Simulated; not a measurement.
# Os: a trial structure relaxed

Where does Os go from the start given, graphite type (P6_3/mmc, No. 194)?

Program: an electronic-structure code. Level of theory: DFT r2SCAN, scalar-relativistic, plane waves, PAW. These are calculated values, not measurements.

**Experimental background.**

Rietveld refinement of room-temperature powder X-ray diffraction gives a = 2.7332 ± 0.0001 Å and c = 4.3182 ± 0.0001 Å for osmium metal present as a minor phase in a CsOs₂O₆ sample [2]. Zero-point motion and thermal expansion make these lengths larger than those of a static lattice, together by roughly 0.2%.

The E₂g optical phonon at the zone centre lies at 164.9 ± 0.1 cm⁻¹ at room temperature. This is the zero-pressure limit of a quadratic fit to Raman data from a high-purity single crystal in a diamond anvil cell, excited at 514 nm; some runs at 647 nm gave the same frequencies within uncertainty [1]. The initial pressure slope is 0.73 ± 0.05 cm⁻¹/GPa, with a quadratic term of −0.008 cm⁻¹/GPa² [1]. With a bulk modulus of 400 GPa taken from earlier work, the slope yields a mode Grüneisen parameter of 1.77 ± 0.12, significantly above an estimate from a previous experiment up to 4 GPa [1].

An Os L₃-edge EXAFS fit to a metal foil, with twelve neighbours in one shell, gives an Os–Os distance of 2.69 Å [3]. It merges the two slightly different neighbour distances of the hcp lattice, so the lattice constants are the sharper test.

Sources

[1] "Raman scattering in osmium under pressure" (2005, arXiv:cond-mat/0503272)
[2] "Specific Heat of the beta-Pyrochlore Oxide Superconductors CsOs2O6 and RbOs2O6" (2005, arXiv:cond-mat/0501736)
[3] "Non-trivial Topological Surface States Regulation of 1T-OsCoTe$_2$ Enables Selective C-C Coupling for Highly Efficient Photochemical CO$_2$ Reduction Toward C$_{2+}$ hydrocarbons" (2024, arXiv:2408.11369)

The runs below aren't set against these values.

### Step 1. The structure to begin with

Symmetry: P6_3/mmc, No. 194, hexagonal system. The conventional cell has a = 2.956 Å, b = 2.956 Å, c = 8.051 Å, α = 90.00°, β = 90.00°, γ = 120.00°. Around Os (site symmetry -6m2) lie 3 Os at 1.71 Å.

As a file:

```cif
data_structure
_symmetry_space_group_name_H-M 'P6_3/mmc'
_symmetry_Int_Tables_number 194
_cell_length_a 2.9559
_cell_length_b 2.9559
_cell_length_c 8.0506
_cell_angle_alpha 90.000
_cell_angle_beta 90.000
_cell_angle_gamma 120.000
_cell_volume 60.92
loop_
_atom_site_label
_atom_site_type_symbol
_atom_site_symmetry_multiplicity
_atom_site_Wyckoff_symbol
_atom_site_fract_x
_atom_site_fract_y
_atom_site_fract_z
_atom_site_occupancy
Os1 Os 2 b 0.00000 0.00000 0.25000 1
Os2 Os 2 d 0.33333 0.66667 0.75000 1
```

### Step 2. Quick check of gap, pressure and forces

The input, input.yaml:

```yaml
crystal:
  lattice:
    - [2.9558810517, 0.0, 0.0]
    - [-1.4779405259, 2.5598680813, 0.0]
    - [0.0, 0.0, 8.0505703441]
  atoms:
    - { symbol: Os, position: [0.0, 0.0, 0.25] }
    - { symbol: Os, position: [0.0, 0.0, 0.75] }
    - { symbol: Os, position: [0.3333333333, 0.6666666667, 0.75] }
    - { symbol: Os, position: [0.6666666667, 0.3333333333, 0.25] }
basis:
  ecutwfc: 500
kpoints:
  mp_grid: { grid: [9, 9, 2] }
hamiltonian:
  xc: r2scan
scf:
  occupations: { method: gaussian, width: 0.1 }
  lower_state_search: "off"
output:
  forces: true
  stress: true
  eigenvalues: true
```

What it wrote (excerpt; [...] marks lines left out):

```text
[...]
SCF converged after 8 iterations
Free energy (F): -45501.938277 eV
[...]
E sigma→0 (E₀):  -45501.932196 eV
Entropy (-TS):   -0.012161 eV (-3.040 meV/atom)
Fermi energy:    24.581004 eV
[...]
--- Forces (eV/Å), atoms counted from 1 ---
  atom   1  Os     0.00000000     0.00000000     0.00000000
  atom   2  Os    -0.00000000    -0.00000000    -0.00000000
  atom   3  Os     0.00000000     0.00000000     0.00000000
  atom   4  Os    -0.00000000    -0.00000000    -0.00000000
[...]
--- Stress (GPa, compression-positive) ---
      910.576465       0.000000      -0.000000
        0.000000     910.576465       0.000000
       -0.000000       0.000000       1.595730
  P = ⅓ Tr σ = 607.5829 GPa (6075.829 kbar)
--- Band table (eV; the first three rows and the last of 24) ---
[...]
```

Wall time 7.3 s (1 thread of an Arm CPU, shared host); peak memory 0.48 GiB.

From the probe: pressure 607.6 GPa, largest force 0.00 eV/Å, gap on this mesh none (metal). Stress or forces are large, so a loose relaxation on a coarse mesh comes first.

### Step 3. Coarse relaxation

input.yaml: that of step 2 with these lines changed.

```diff
@@ -13,3 +13,3 @@
 kpoints:
-  mp_grid: { grid: [9, 9, 2] }
+  mp_grid: { grid: [6, 6, 2] }
 hamiltonian:
@@ -23 +23,6 @@
   eigenvalues: true
+relax:
+  adjacent_minimum: "off"
+  f_tol: 0.04
+  max_steps: 70
+  cell: { stress_tol: 0.4 }
```

What it wrote:

```text
Warning: RAYON_NUM_THREADS=1 ignored (pool sized by the plan → 1); use --threads N
Engine: dft, aarch64-unknown-linux-gnu
Pseudopotentials: kind: paw
Pseudopotential: Os, paw, valence charge 16, recommended cutoff 500 eV (meta_gga), Os.paw
Functional definition: r2SCAN
  parameter k0 = 0.174
  parameter k1 = 0.065
  parameter a1 = 4.9479
  exchange = r2scan_x(k0 = k0, k1 = k1, a1 = a1)
  correlation = r2scan_c
Crystal: 4 atoms, lattice volume = 60.916 Å³
Basis set: ecut = 500 eV, 1589 PW (Γ), exchange–correlation on 96×96×240 points (64 copies of the dense FFT grid, shifted against one another)
Bands: 39, of which v1, the nominal top of the filled ones, is band 32 counted from 1 (31 counted from 0)
Symmetry: 24 space group operations
Space group: P63/mmc (ITA 194), of the structure as read, at distance tolerance 3.9e-5 Å
k-points: 14 of 72
Non-local potential: Os, projectors of the file, l = 0: 3, l = 1: 2, l = 2: 2, l = 3: 1
PAW form: soft (Blöchl's): semilocal exchange-correlation on the pseudo side does not see the compensation charge
PAW frozen core: Os, regenerated for the run's functional (the file was generated under x = pbe(κ = 0.804, μ = 0.2195149727645171), c = pbe(β = 0.06672455060314922))
PAW one-centre angular grid: Os, 590 points (default); XC on 160 Gauss nodes
Initial density: superposition of atomic densities (neutral atoms: chi_scale 0, normalization atom), corrected by the library's trained network
Initial wavefunctions: pseudopotential atomic-orbital guess
Functional: x = r2scan, c = r2scan; τ floored in thin density (d = 2e-4 eV/Å³)
SCF iter   1: F=-45501.144017 eV  HF=-45502.803477 eV  |F-HF|=1.66e0  |Δ(HF+E_count)|=         —  Δρ=7.68e-2  dr2=3.00e0  dr2_τ=3.44e0  ethr=1.77e-3  ⟨swp⟩=7.4  Hψ=2681  notcnv=0
preconditioner: auto → LDOS  [insulator: Δε(μ)=0.154 eV  Ē_g=11.897 eV  σ=0.100 eV  W_gap=0.62  n_scr=24 (ndim 8)  ℏωp=26.9 eV  f_vac=0.118  D(μ)=2.99/eV (n_scr^D=36)  ε∞_Penn≈6.1  β→1.0]
SCF iter   2: F=-45501.678414 eV  HF=-45501.905970 eV  |F-HF|=2.28e-1  |Δ(HF+E_count)|=   8.98e-1  Δρ=3.44e-2  dr2=4.70e-1  dr2_τ=1.06e-1  ethr=1.77e-3  ⟨swp⟩=3.4  Hψ=1376  notcnv=0  defer=20
SCF iter   3: F=-45501.838890 eV  HF=-45501.841493 eV  |F-HF|=2.60e-3  |Δ(HF+E_count)|=   6.45e-2  Δρ=1.13e-2  dr2=7.13e-2  dr2_τ=3.72e-3  ethr=7.34e-4  ⟨swp⟩=2.9  Hψ=1029  notcnv=0  defer=22
SCF iter   4: F=-45501.853020 eV  HF=-45501.845788 eV  |F-HF|=7.23e-3  |Δ(HF+E_count)|=   4.30e-3  Δρ=4.80e-3  dr2=1.03e-2  dr2_τ=2.37e-4  ethr=1.11e-4  ⟨swp⟩=2.5  Hψ=831  notcnv=0  defer=21
SCF iter   5: F=-45501.855752 eV  HF=-45501.852834 eV  |F-HF|=2.92e-3  |Δ(HF+E_count)|=   7.05e-3  Δρ=2.33e-3  dr2=1.96e-3  dr2_τ=1.08e-4  ethr=1.61e-5  ⟨swp⟩=2.0  Hψ=816  notcnv=0  defer=21
SCF iter   6: F=-45501.856338 eV  HF=-45501.855735 eV  |F-HF|=6.03e-4  |Δ(HF+E_count)|=   2.90e-3  Δρ=1.17e-3  dr2=5.45e-4  dr2_τ=4.43e-5  ethr=3.06e-6  ⟨swp⟩=2.1  Hψ=842  notcnv=0  defer=21
SCF iter   7: F=-45501.856556 eV  HF=-45501.856500 eV  |F-HF|=5.56e-5  |Δ(HF+E_count)|=   7.65e-4  Δρ=2.61e-4  dr2=2.23e-5  dr2_τ=1.06e-6  ethr=8.52e-7  ⟨swp⟩=2.2  Hψ=842  notcnv=0  defer=21
SCF iter   8: F=-45501.856584 eV  HF=-45501.856577 eV  |F-HF|=7.13e-6  |Δ(HF+E_count)|=   7.65e-5  Δρ=9.37e-5  dr2=3.07e-6  dr2_τ=1.36e-7  ethr=3.48e-8  ⟨swp⟩=2.6  Hψ=980  notcnv=0  defer=21
SCF iter   9: F=-45501.856586 eV  HF=-45501.856585 eV  |F-HF|=6.08e-7  |Δ(HF+E_count)|=   8.33e-6  Δρ=3.31e-5  dr2=3.00e-7  dr2_τ=3.13e-8  ethr=4.80e-9  ⟨swp⟩=2.1  Hψ=764  notcnv=0  defer=21
SCF iter  10: F=-45501.856586 eV  HF=-45501.856586 eV  |F-HF|=6.19e-8  |Δ(HF+E_count)|=   6.92e-7  Δρ=8.70e-6  dr2=1.57e-8  dr2_τ=1.85e-9  ethr=1.56e-10  ⟨swp⟩=11.1  Hψ=2518  notcnv=0
SCF 1 converged in 10 iterations: F = -45501.856586 eV  dr2 = 1.57e-8
relax step   1: F+E_penalty+E_count = -45501.85658578 eV  Δ(F+E_penalty+E_count) = +0.000e0 eV  max|allowed force component| = 1.406e-15 eV/Å  Δτ_max = 0.0000 Å  P = +610.479 GPa  Ω = 60.916 Å³  (10 SCF iters, dr2 threshold 1.00e-7 eV, accepted)
[... from here on, the SCF cycles and remarks between the steps are left out ...]
relax step   2: F+E_penalty+E_count = -45529.82335649 eV  Δ(F+E_penalty+E_count) = -2.797e1 eV  max|allowed force component| = 1.443e-15 eV/Å  Δτ_max = 0.0000 Å  P = +389.757 GPa  Ω = 67.005 Å³  energy of the carried Pulay correction = -6.743e-3 eV  (10 SCF iters, dr2 threshold 4.00e-7 eV, accepted)
relax step   3: F+E_penalty+E_count = -45548.58109430 eV  Δ(F+E_penalty+E_count) = -1.876e1 eV  max|allowed force component| = 1.480e-15 eV/Å  Δτ_max = 0.0000 Å  P = +251.326 GPa  Ω = 73.400 Å³  energy of the carried Pulay correction = -1.317e-2 eV  (9 SCF iters, dr2 threshold 4.00e-7 eV, accepted)
relax step   4: F+E_penalty+E_count = -45561.09451088 eV  Δ(F+E_penalty+E_count) = -1.251e1 eV  max|allowed force component| = 8.882e-16 eV/Å  Δτ_max = 0.0000 Å  P = +157.238 GPa  Ω = 80.068 Å³  energy of the carried Pulay correction = -1.927e-2 eV  (8 SCF iters, dr2 threshold 4.00e-7 eV, accepted)
relax step   5: F+E_penalty+E_count = -45569.35013472 eV  Δ(F+E_penalty+E_count) = -8.256e0 eV  max|allowed force component| = 6.476e-16 eV/Å  Δτ_max = 0.0000 Å  P = +94.451 GPa  Ω = 86.341 Å³  energy of the carried Pulay correction = -2.453e-2 eV  (8 SCF iters, dr2 threshold 4.00e-7 eV, accepted)
relax step   6: F+E_penalty+E_count = -45574.34337298 eV  Δ(F+E_penalty+E_count) = -4.993e0 eV  max|allowed force component| = 8.697e-16 eV/Å  Δτ_max = 0.0000 Å  P = +51.187 GPa  Ω = 93.238 Å³  energy of the carried Pulay correction = -2.982e-2 eV  (8 SCF iters, dr2 threshold 4.00e-7 eV, accepted)
relax step   7: F+E_penalty+E_count = -45577.00898696 eV  Δ(F+E_penalty+E_count) = -2.666e0 eV  max|allowed force component| = 3.516e-16 eV/Å  Δτ_max = 0.0000 Å  P = +19.597 GPa  Ω = 98.100 Å³  energy of the carried Pulay correction = -3.332e-2 eV  (8 SCF iters, dr2 threshold 4.00e-7 eV, accepted)
relax step   8: F+E_penalty+E_count = -45577.97818711 eV  Δ(F+E_penalty+E_count) = -9.692e-1 eV  max|allowed force component| = 4.348e-16 eV/Å  Δτ_max = 0.0000 Å  P = +4.526 GPa  Ω = 97.537 Å³  energy of the carried Pulay correction = -3.300e-2 eV  (8 SCF iters, dr2 threshold 4.00e-7 eV, accepted)
relax step   9: F+E_penalty+E_count = -45578.58664305 eV  Δ(F+E_penalty+E_count) = -6.085e-1 eV  max|allowed force component| = 6.476e-16 eV/Å  Δτ_max = 0.0000 Å  P = -1.830 GPa  Ω = 94.214 Å³  energy of the carried Pulay correction = -3.070e-2 eV  (7 SCF iters, dr2 threshold 4.00e-7 eV, accepted)
relax step  10: F+E_penalty+E_count = -45579.34116565 eV  Δ(F+E_penalty+E_count) = -7.545e-1 eV  max|allowed force component| = 1.480e-16 eV/Å  Δτ_max = 0.0000 Å  P = -5.479 GPa  Ω = 89.884 Å³  energy of the carried Pulay correction = -2.753e-2 eV  (8 SCF iters, dr2 threshold 4.00e-7 eV, accepted)
relax step  11: F+E_penalty+E_count = -45580.31564706 eV  Δ(F+E_penalty+E_count) = -9.745e-1 eV  max|allowed force component| = 4.441e-16 eV/Å  Δτ_max = 0.0000 Å  P = -9.371 GPa  Ω = 85.481 Å³  energy of the carried Pulay correction = -2.413e-2 eV  (8 SCF iters, dr2 threshold 4.00e-7 eV, accepted)
relax step  12: F+E_penalty+E_count = -45581.27687952 eV  Δ(F+E_penalty+E_count) = -9.612e-1 eV  max|allowed force component| = 2.591e-16 eV/Å  Δτ_max = 0.0000 Å  P = -12.239 GPa  Ω = 81.139 Å³  energy of the carried Pulay correction = -2.057e-2 eV  (7 SCF iters, dr2 threshold 4.00e-7 eV, accepted)
relax step  13: F+E_penalty+E_count = -45582.02268470 eV  Δ(F+E_penalty+E_count) = -7.458e-1 eV  max|allowed force component| = 1.758e-16 eV/Å  Δτ_max = 0.0000 Å  P = -4.818 GPa  Ω = 75.317 Å³  energy of the carried Pulay correction = -1.541e-2 eV  (7 SCF iters, dr2 threshold 4.00e-7 eV, accepted)
relax step  14: F+E_penalty+E_count = -45582.24517853 eV  Δ(F+E_penalty+E_count) = -2.225e-1 eV  max|allowed force component| = 1.966e-16 eV/Å  Δτ_max = 0.0000 Å  P = -3.480 GPa  Ω = 72.378 Å³  energy of the carried Pulay correction = -1.266e-2 eV  (7 SCF iters, dr2 threshold 4.00e-7 eV, accepted)
relax step  15: F+E_penalty+E_count = -45582.25078189 eV  Δ(F+E_penalty+E_count) = -5.603e-3 eV  max|allowed force component| = 1.295e-16 eV/Å  Δτ_max = 0.0000 Å  P = +2.262 GPa  Ω = 71.249 Å³  energy of the carried Pulay correction = -1.155e-2 eV  (6 SCF iters, dr2 threshold 4.00e-7 eV, accepted)
relax step  16: F+E_penalty+E_count = -45582.25338445 eV  Δ(F+E_penalty+E_count) = -2.603e-3 eV  max|allowed force component| = 2.244e-16 eV/Å  Δτ_max = 0.0000 Å  P = +0.029 GPa  Ω = 71.645 Å³  energy of the carried Pulay correction = -1.194e-2 eV  (6 SCF iters, dr2 threshold 4.00e-7 eV, accepted)
relax step  17: F+E_penalty+E_count = -45583.05899866 eV  Δ(F+E_penalty+E_count) = -8.056e-1 eV  max|allowed force component| = 2.429e-16 eV/Å  Δτ_max = 0.0000 Å  P = +13.905 GPa  Ω = 71.645 Å³  stress off target by 2.07e1 GPa  SCF on the basis re-selected at this cell (its energy is not comparable with the rows above)  (8 SCF iters)
relax step  18: F+E_penalty+E_count = -45583.28368934 eV  Δ(F+E_penalty+E_count) = -2.247e-1 eV  max|allowed force component| = 1.573e-16 eV/Å  Δτ_max = 0.0000 Å  P = +4.503 GPa  Ω = 73.366 Å³  energy of the carried Pulay correction = -1.171e-3 eV  (8 SCF iters, dr2 threshold 4.00e-7 eV, accepted)
relax step  19: F+E_penalty+E_count = -45583.32068007 eV  Δ(F+E_penalty+E_count) = -3.699e-2 eV  max|allowed force component| = 1.295e-16 eV/Å  Δτ_max = 0.0000 Å  P = -0.793 GPa  Ω = 74.496 Å³  energy of the carried Pulay correction = -1.954e-3 eV  (7 SCF iters, dr2 threshold 4.00e-7 eV, accepted)
relax step  20: F+E_penalty+E_count = -45583.32153703 eV  Δ(F+E_penalty+E_count) = -8.570e-4 eV  max|allowed force component| = 2.244e-16 eV/Å  Δτ_max = 0.0000 Å  P = +0.083 GPa  Ω = 74.192 Å³  energy of the carried Pulay correction = -1.749e-3 eV  (5 SCF iters, dr2 threshold 4.00e-7 eV, accepted)
relax step  21: F+E_penalty+E_count = -45583.32362533 eV  Δ(F+E_penalty+E_count) = -2.088e-3 eV  max|allowed force component| = 2.151e-16 eV/Å  Δτ_max = 0.0000 Å  P = +0.087 GPa  Ω = 74.192 Å³  stress off target by 2.35e-1 GPa  SCF on the basis re-selected at this cell (its energy is not comparable with the rows above)  (6 SCF iters)
basis re-selected at this cell: Δ(F+E_penalty+E_count) = -2.088e-3 eV, ΔP = +0.003 GPa vs the last step (what re-selecting the basis moved, of the pressure what is left beyond the Pulay correction that the steps carried, after the strain that the cell walked since its last selection, with what the two solves' SCF thresholds leave and, on support functions, any second-order correction that the steps lacked; it is no measure of the basis error at this ecutwfc). The dense FFT grid was sized anew with the basis: this SCF ran on 32×32×36 points, the steps before it on 30×30×40, so part of this shift can come from that change (see relax.cell in the input reference). This SCF's stress stands 2.35e-1 GPa from its target on what of the cell is left free (relax.cell.stress_tol is 4.00e-1 GPa) and its largest allowed force component is 2.15e-16 eV/Å (relax.f_tol is 4.00e-2 eV/Å): within both
SCF converged after 6 iterations
Free energy (F): -45583.323625 eV
Harris-Foulkes:  -45583.323625 eV  (|F-HF|=5.17e-10)
Internal energy: -45583.296492 eV  (E = F + TS)
E sigma→0 (E₀):  -45583.310058 eV
Entropy (-TS):   -0.027134 eV (-6.783 meV/atom)
Fermi energy:    18.616629 eV
--- Per-component energies (eV) ---
  E_band       = -774.673638
  E_kinetic    = 2250.060844
  E_local      = -4938.282973  (includes V_loc(G=0)·N_el)
  E_nonlocal   = -1.115187
  E_hartree    = 1978.289958
  E_xc         = -1004.975232
  E_vxc        = -1246.210194  (∫ρ·V_xc dr)
  E_paw        = -36157.620966  (= ΣΔE_a)
  E_vpaw       = -868.747245  (= ΣTr[D̂ρ^β])
  E_aug_tail   = -0.000621  (compensation charges beyond the density's cutoff)
  E_vtau       = 73.042522  (kinetic-family band-sum trace: ∫τ·v_τ [+ j·A + Jᵃ·Aᵃ] dr)
  E_ewald      = -7708.112263
  E_core_change = -1.540051  (= ΣΔE_core)
  E_smearing   = -0.027134  (= −TS)
  E_closure    = 0.000000  (closes the sum)
  Σ components = -45583.323625   (vs F -45583.323625, Δ=0.00e0)
--- Forces (eV/Å), atoms counted from 1 ---
  atom   1  Os    -0.00000000     0.00000000     0.00000000
  atom   2  Os     0.00000000     0.00000000    -0.00000000
  atom   3  Os    -0.00000000    -0.00000000     0.00000000
  atom   4  Os     0.00000000     0.00000000    -0.00000000
  max |Σ_I F_I| component: 6.48e-17 eV/Å
--- Stress (GPa, compression-positive) ---
        0.012617       0.000000       0.000000
        0.000000       0.012617       0.000000
        0.000000       0.000000       0.235025
  P = ⅓ Tr σ = 0.0868 GPa (0.868 kbar)
--- Band table (eV; the first three rows and the last of 14) ---
  k-point 0: bands = ["-70.1845", "-70.0609", "-69.6164", "-69.6075", "-29.7024", "-29.4328", "-29.4328", "-29.3083", "-29.3083", "-28.3994", "-28.3688", "-28.1559", "-28.1559", "-28.1368", "-28.1368", "-28.1155", "9.2632", "12.1539", "12.5327", "13.0701", "13.0701", "15.0386", "15.0386", "15.5861", "15.5861", "15.7816", "15.7816", "16.3099", "16.3099", "16.6233", "16.6233", "17.2857", "18.0550", "19.2732", "19.2732", "19.6177", "19.8473", "19.8473", "25.8275"]
[... 3 lines left out ...]
--- Relaxed structure (19 steps of the walk, 19 accepted, 2 SCFs on fresh bases) ---
  F+E_penalty+E_count = -45583.32362533 eV   max|allowed force component| = 2.151e-16 eV/Å   (the final SCF, on the basis selected at the relaxed cell)
  cell:  # Å, volume = 74.1924 Å³
    - [4.180423763022647, 4.082680987149857e-11, 2.073787460222591e-33]
    - [-2.09021188154668, 3.620353177341337, -2.5404819723198607e-33]
    - [3.809197424176877e-33, -5.25406541265776e-33, 4.902166870833881]
  atoms:
    - { symbol: Os, position: [-4.265766083666325e-34, 4.545479055562418e-35, 0.24999999999999997] }
    - { symbol: Os, position: [2.7842249402485176e-34, -5.752382114565403e-34, 0.7499999999999998] }
    - { symbol: Os, position: [0.3333333333333332, 0.6666666666666666, 0.7499999999999998] }
    - { symbol: Os, position: [0.6666666666666666, 0.3333333333333333, 0.24999999999999997] }
```

Run time: 1.8 min. Hardware: 1 thread of an Arm CPU, shared host; peak memory 0.49 GiB.

The steps of the relaxation:

| step | energy from step 1 (eV/cell) | largest force component (eV/Å) | pressure (GPa) | volume (Å³) |
| --- | --- | --- | --- | --- |
| 1 | 0.0000 | 0.0000 | 610.48 | 60.92 |
| 2 | -27.9668 | 0.0000 | 389.76 | 67.00 |
| 3 | -46.7245 | 0.0000 | 251.33 | 73.40 |
| 4 | -59.2379 | 0.0000 | 157.24 | 80.07 |
| 5 | -67.4935 | 0.0000 | 94.45 | 86.34 |
| 6 | -72.4868 | 0.0000 | 51.19 | 93.24 |
| 7 | -75.1524 | 0.0000 | 19.60 | 98.10 |
| 8 | -76.1216 | 0.0000 | 4.53 | 97.54 |
| 9 | -76.7301 | 0.0000 | -1.83 | 94.21 |
| 10 | -77.4846 | 0.0000 | -5.48 | 89.88 |
| 11 | -78.4591 | 0.0000 | -9.37 | 85.48 |
| 12 | -79.4203 | 0.0000 | -12.24 | 81.14 |
| 13 | -80.1661 | 0.0000 | -4.82 | 75.32 |
| 14 | -80.3886 | 0.0000 | -3.48 | 72.38 |
| 15 | -80.3942 | 0.0000 | 2.26 | 71.25 |
| 16 | -80.3968 | 0.0000 | 0.03 | 71.64 |
| 17 | -81.2024 | 0.0000 | 13.91 | 71.64 |
| 18 | -81.4271 | 0.0000 | 4.50 | 73.37 |
| 19 | -81.4641 | 0.0000 | -0.79 | 74.50 |
| 20 | -81.4650 | 0.0000 | 0.08 | 74.19 |
| 21 | -81.4670 | 0.0000 | 0.09 | 74.19 |

Step 1 is the start. Steps 17, 21 each repeat the geometry before them on a plane-wave basis chosen anew, so the energy can jump there without any move.

|  | before | after | change |
| --- | --- | --- | --- |
| a (Å) | 2.956 | 4.180 | +41.4 % |
| b (Å) | 2.956 | 4.180 | +41.4 % |
| c (Å) | 8.051 | 4.902 | -39.1 % |
| volume (Å³/atom) | 15.23 | 18.55 | +21.8 % |
| shortest distance (Å) | 1.707 | 2.414 | +41.4 % |
| space group (0.01 Å) | P6_3/mmc | P6_3/mmc | same |

The run keeps the 24 symmetry operations of the start, so it could not have lowered the symmetry.

(Part 1 of 3 ends here.)
